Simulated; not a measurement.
# GeH₂ (singlet): correlated methods under varied settings at scale of all distances = 0.868

Aim: run GeH₂ (singlet) at one geometry under a spread of methods and options, and see what each costs and gives.

Computed with an electronic-structure code, Gaussian basis. Level: the settings change from run to run.

17 further runs of the same task are left out: 3 for a mislabelled method, 11 that didn't finish, 3 set aside as unsound or not needed.

## Step 1: The system

The geometry derives from a PBE0/def2-TZVP stationary point (not a proven minimum). All distances are scaled together. No spin-orbit coupling is included. The filled d shell of Ge may be among the frozen orbitals whatever the setting's name suggests; the logs give the count.

3 atoms, charge 0, spin multiplicity 1.

Atoms are counted from 1 here; the program's logs count them from 0.

Bond lengths: Ge1–H2 1.384 Å, Ge1–H3 1.384 Å. Angles: H2–Ge1–H3 90.6°.

## Step 2: BCCD(T) on RHF/def2-SVP

File in.yaml:

```yaml
crystal:
  periodic: [false, false, false]
  atoms:
    - {symbol: Ge, position_ang: [0.000000, -0.026270, 0.000000]}
    - {symbol: H, position_ang: [0.000000, 0.946627, -0.983868]}
    - {symbol: H, position_ang: [0.000000, 0.946623, 0.983872]}
basis:
  gaussian: {orbitals: def2-SVP}
magnetization: {spin_polarized: false}
hamiltonian: {pseudopotentials: {relativity: scalar}}
correlation: {method: bccd_t, electrons: outside_noble_gas}
```

Command:

```console
$ dft run in.yaml --threads 1 --pin off --events-out ev --progress --plain --max-ram 2393MiB
```

Output:

```text
Functional definition: HF
  name "HF"
  cite "Fock, Z. Phys. 61, 126 (1930) doi:10.1007/BF01340294"
  parent pbe
  exchange = exact_x
  correlation = 0
419 factors; integrals over basis functions are off by at most 8.9e-4 eV
mean field evaluation 1: about -56961.7988 eV, gradient 7.5e0 eV
mean field evaluation 2: about -56961.8078 eV, gradient 7.5e0 eV
mean field evaluation 4: about -56962.0777 eV, gradient 1.2e0 eV
mean field evaluation 8: about -56962.0804 eV, gradient 3.4e-4 eV
mean field evaluation 16: about -56962.0804 eV, gradient 2.9e-6 eV
mean field -56962.08036772 eV, -2093.3178432290 hartree, gradient 2.9e-6 eV, S^2 0.000000; 0 other end points of the search recorded, 0 dependent functions left out; unrestricted orbitals would lower it
14 core orbitals not correlated: weight in the atoms' cores, before any rotation towards them, 0.999 or more for the frozen orbitals, at most 0.001 for the correlated occupied ones
reference -56962.08036772 eV, -2093.3178432290 hartree; 3, 3 occupied and 25, 25 virtual orbitals, 419 factors
second order -2.27998973 eV of doubles, -0.00000000 eV of singles
cycle   1  -2.75273971 eV  change   -4.7e-1 eV  update   5.6e-2
cycle   2  -2.94187804 eV  change   -1.9e-1 eV  update   2.4e-2
cycle   3  -2.94474629 eV  change   -2.9e-3 eV  update   7.8e-3
cycle   4  -2.94628882 eV  change   -1.5e-3 eV  update   2.3e-3
cycle   5  -2.94607268 eV  change    2.2e-4 eV  update   7.9e-4
cycle   6  -2.94616896 eV  change   -9.6e-5 eV  update   2.5e-4
cycle   7  -2.94628364 eV  change   -1.1e-4 eV  update   5.7e-5
cycle   8  -2.94624590 eV  change    3.8e-5 eV  update   1.2e-5
cycle   9  -2.94625322 eV  change   -7.3e-6 eV  update   2.7e-6
cycle  10  -2.94625381 eV  change   -5.8e-7 eV  update   5.4e-7
perturbative correction -0.05229388 eV, -0.0019217645 hartree
Total energy: -56965.07891541 eV, -2093.4280378239 hartree
Relativity: scalar
```

Run time: 0.63 s. Hardware: 1 thread of Intel Xeon Platinum 8259CL at 2.50GHz, shared host.

From the report: correlation -2.9985 eV; largest double amplitude 0.10.

## Step 3: MP2 on RHF/def2-SVPD

File in.yaml:

```yaml
crystal:
  periodic: [false, false, false]
  atoms:
    - {symbol: Ge, position_ang: [0.000000, -0.026270, 0.000000]}
    - {symbol: H, position_ang: [0.000000, 0.946627, -0.983868]}
    - {symbol: H, position_ang: [0.000000, 0.946623, 0.983872]}
basis:
  gaussian: {orbitals: def2-SVPD}
magnetization: {spin_polarized: false}
correlation: {method: mp2, electrons: valence}
scf: {lower_state_search: full}
```

Same command.

Output:

```text
Functional definition: HF
  name "HF"
  cite "Fock, Z. Phys. 61, 126 (1930) doi:10.1007/BF01340294"
  parent pbe
  exchange = exact_x
  correlation = 0
531 factors; integrals over basis functions are off by at most 8.0e-4 eV
mean field evaluation 1: about -56495.5045 eV, gradient 7.6e0 eV
mean field evaluation 2: about -56495.5177 eV, gradient 7.6e0 eV
mean field evaluation 4: about -56495.8037 eV, gradient 1.3e0 eV
mean field evaluation 8: about -56495.8066 eV, gradient 5.7e-4 eV
mean field -56495.80656783 eV, -2076.1825971348 hartree, gradient 2.3e-6 eV, S^2 0.000000; 0 other end points of the search recorded, 0 dependent functions left out; unrestricted orbitals would lower it
9 core orbitals not correlated: weight in the atoms' cores, before any rotation towards them, 1.000 or more for the frozen orbitals, at most 0.000 for the correlated occupied ones
reference -56495.80656783 eV, -2076.1825971348 hartree; 8, 8 occupied and 37, 37 virtual orbitals, 531 factors
second order -6.11149569 eV of doubles, -0.00000000 eV of singles
Total energy: -56501.91806353 eV, -2076.4071904589 hartree
```

It took 0.63 s on 1 thread of Intel Xeon Platinum 8259CL at 2.50GHz, shared host.

## Step 4: CCSDT(Q)/B on RHF/6-31G

in.yaml: that of step 3 with these lines changed.

```diff
@@ -7,5 +7,4 @@
 basis:
-  gaussian: {orbitals: def2-SVPD}
+  gaussian: {orbitals: 6-31G}
 magnetization: {spin_polarized: false}
-correlation: {method: mp2, electrons: valence}
-scf: {lower_state_search: full}
+correlation: {method: ccsdt_q_b, electrons: outside_noble_gas}
```

The command is unchanged.

Output, cut to the lines that bear on the results:

```text
Functional definition: HF
  name "HF"
  cite "Fock, Z. Phys. 61, 126 (1930) doi:10.1007/BF01340294"
  parent pbe
[...]
530 factors; integrals over basis functions are off by at most 4.5e-8 eV
[...]
mean field -56493.40234331 eV, -2076.0942435132 hartree, gradient 2.2e-6 eV, S^2 0.000000; 0 other end points of the search recorded, 0 dependent functions left out; unrestricted orbitals would lower it
14 core orbitals not correlated: weight in the atoms' cores, before any rotation towards them, 0.996 or more for the frozen orbitals, at most 0.002 for the correlated occupied ones
reference -56493.40234331 eV, -2076.0942435132 hartree; 3, 3 occupied and 16, 16 virtual orbitals, 530 factors
second order -1.14113454 eV of doubles, -0.00000000 eV of singles
cycle   1  -1.43718898 eV  change   -3.0e-1 eV  update   5.2e-2
[...]
cycle  11  -1.62091944 eV  change   -4.9e-7 eV  update   5.4e-7
perturbative correction -0.00105958 eV, -0.0000389390 hartree
Total energy: -56495.02432233 eV, -2076.1538501428 hartree
```

Run time: 0.93 s. Hardware: 1 thread of Intel Xeon Platinum 8259CL at 2.50GHz, shared host.

From the report: correlation -1.6220 eV; T1 0.009; largest double amplitude 0.11.

## Step 5: MP2 on RHF/cc-pVTZ-DK

in.yaml: that of step 4 with these lines changed.

```diff
@@ -7,4 +7,5 @@
 basis:
-  gaussian: {orbitals: 6-31G}
+  gaussian: {orbitals: cc-pVTZ-DK}
 magnetization: {spin_polarized: false}
-correlation: {method: ccsdt_q_b, electrons: outside_noble_gas}
+correlation: {method: mp2, electrons: outside_noble_gas}
+output: {forces: true}
```

Same command.

Output, cut to the lines that bear on the results:

```text
Functional definition: HF
  name "HF"
  cite "Fock, Z. Phys. 61, 126 (1930) doi:10.1007/BF01340294"
  parent pbe
[...]
429 factors; integrals over basis functions are off by at most 1.0e-3 eV
[...]
mean field -57094.63129450 eV, -2098.1889999420 hartree, gradient 2.3e-6 eV, S^2 0.000000; 0 other end points of the search recorded, 0 dependent functions left out; unrestricted orbitals would lower it
[...]
14 core orbitals not correlated: weight in the atoms' cores, before any rotation towards them, 0.999 or more for the frozen orbitals, at most 0.001 for the correlated occupied ones
reference -57094.63129450 eV, -2098.1889999420 hartree; 3, 3 occupied and 54, 54 virtual orbitals, 429 factors
second order -2.79949743 eV of doubles, -0.00000000 eV of singles
[...]
Total energy: -57097.43079194 eV, -2098.2918795750 hartree
Relativity: scalar
Atom 0 at     0.000000    -0.026270     0.000000 Å, force     0.000000    -6.063154    -0.000012 eV/Å
Atom 1 at     0.000000     0.946627    -0.983868 Å, force    -0.000000     3.031584    -3.380193 eV/Å
Atom 2 at     0.000000     0.946623     0.983872 Å, force    -0.000000     3.031570     3.380205 eV/Å
Dipole moment:     0.000000     0.126869     0.000000 e Å
```

Wall time 1.5 s (1 thread of Intel Xeon Platinum 8259CL at 2.50GHz, shared host).

## Step 6: CCSDT(Q)/B on RHF/cc-pVDZ

in.yaml: that of step 5 with these lines changed.

```diff
@@ -7,5 +7,4 @@
 basis:
-  gaussian: {orbitals: cc-pVTZ-DK}
+  gaussian: {orbitals: cc-pVDZ}
 magnetization: {spin_polarized: false}
-correlation: {method: mp2, electrons: outside_noble_gas}
-output: {forces: true}
+correlation: {method: ccsdt_q_b, electrons: outside_noble_gas}
```

The command is unchanged.

Output, cut to the lines that bear on the results:

```text
Functional definition: HF
  name "HF"
  cite "Fock, Z. Phys. 61, 126 (1930) doi:10.1007/BF01340294"
  parent pbe
[...]
718 factors; integrals over basis functions are off by at most 2.0e-7 eV
[...]
mean field -56502.07915940 eV, -2076.4131106232 hartree, gradient 3.0e-6 eV, S^2 0.000000; 0 other end points of the search recorded, 0 dependent functions left out; unrestricted orbitals would lower it
[...]
14 core orbitals not correlated: weight in the atoms' cores, before any rotation towards them, 0.999 or more for the frozen orbitals, at most 0.001 for the correlated occupied ones
reference -56502.07915940 eV, -2076.4131106232 hartree; 3, 3 occupied and 20, 20 virtual orbitals, 718 factors
second order -2.25121691 eV of doubles, -0.00000000 eV of singles
cycle   1  -2.72992900 eV  change   -4.8e-1 eV  update   6.0e-2
[...]
cycle  12  -2.99421120 eV  change    3.0e-8 eV  update   5.2e-7
perturbative correction -0.00190887 eV, -0.0000701496 hartree
Total energy: -56505.07527947 eV, -2076.5232160048 hartree
```

Wall time 1.6 s (1 thread of Intel Xeon Platinum 8259CL at 2.50GHz, shared host).

From the report: correlation -2.9961 eV; T1 0.011; largest double amplitude 0.12.

## Step 7: CCSDT on RHF/cc-pVDZ

in.yaml: that of step 6 with these lines changed.

```diff
@@ -9,2 +9,3 @@
 magnetization: {spin_polarized: false}
-correlation: {method: ccsdt_q_b, electrons: outside_noble_gas}
+correlation: {method: ccsdt, electrons: outside_noble_gas, diis_vectors: 12}
+output: {forces: true}
```

Same command.

Output, cut to the lines that bear on the results:

```text
Functional definition: HF
  name "HF"
  cite "Fock, Z. Phys. 61, 126 (1930) doi:10.1007/BF01340294"
  parent pbe
[...]
718 factors; integrals over basis functions are off by at most 2.0e-7 eV
[...]
mean field -56502.07915940 eV, -2076.4131106232 hartree, gradient 3.0e-6 eV, S^2 0.000000; 0 other end points of the search recorded, 0 dependent functions left out; unrestricted orbitals would lower it
[...]
14 core orbitals not correlated: weight in the atoms' cores, before any rotation towards them, 0.999 or more for the frozen orbitals, at most 0.001 for the correlated occupied ones
reference -56502.07915940 eV, -2076.4131106232 hartree; 3, 3 occupied and 20, 20 virtual orbitals, 718 factors
second order -2.25121691 eV of doubles, -0.00000000 eV of singles
cycle   1  -2.72992900 eV  change   -4.8e-1 eV  update   6.0e-2
[...]
cycle  12  -2.99421078 eV  change    3.0e-7 eV  update   4.5e-7
[...]
Total energy: -56505.07337018 eV, -2076.5231458397 hartree
Atom 0 at     0.000000    -0.026270     0.000000 Å, force     0.000000    -6.485893    -0.000013 eV/Å
Atom 1 at     0.000000     0.946627    -0.983868 Å, force    -0.000000     3.242954    -3.629851 eV/Å
Atom 2 at     0.000000     0.946623     0.983872 Å, force    -0.000000     3.242939     3.629864 eV/Å
Dipole moment:     0.000000     0.123640     0.000000 e Å
```

Wall time 2.8 s (1 thread of Intel Xeon Platinum 8259CL at 2.50GHz, shared host).

From the report: correlation -2.9942 eV; T1 0.011; largest double amplitude 0.12.

## Step 8: The runs in one table

Where basis and cores are those of an earlier FCI/cc-pVDZ run (-56505.0758 eV), and the state is the same kind, the miss against it is given.

```csv
level,correlated,functions,energy (eV),from FCI (meV),time
BCCD(T) on RHF/def2-SVP (relativity set),outside noble gas,42,-56965.0789,,0.63 s
MP2 on RHF/def2-SVPD,valence,54,-56501.9181,,0.63 s
CCSDT(Q)/B on RHF/6-31G,outside noble gas,33,-56495.0243,,0.93 s
MP2 on RHF/cc-pVTZ-DK,outside noble gas,71,-57097.4308,,1.5 s
CCSDT(Q)/B on RHF/cc-pVDZ,outside noble gas,37,-56505.0753,0.5,1.6 s
CCSDT on RHF/cc-pVDZ,outside noble gas,37,-56505.0734,2.4,2.8 s
```

## Step 9: Results

| quantity | value |
| --- | --- |
| runs | 6 |
| quickest | BCCD(T) on RHF/def2-SVP (relativity set), 0.63 s |
| slowest | CCSDT on RHF/cc-pVDZ, 2.8 s |

Total energies in different bases, with other cores or another treatment of relativity can't be set against each other. CCSDT on RHF/cc-pVDZ took 4 times as long as BCCD(T) on RHF/def2-SVP (relativity set); the jobs differ in more than the method. Among the correlated runs with a miss given, it spans +1 to +2 meV.
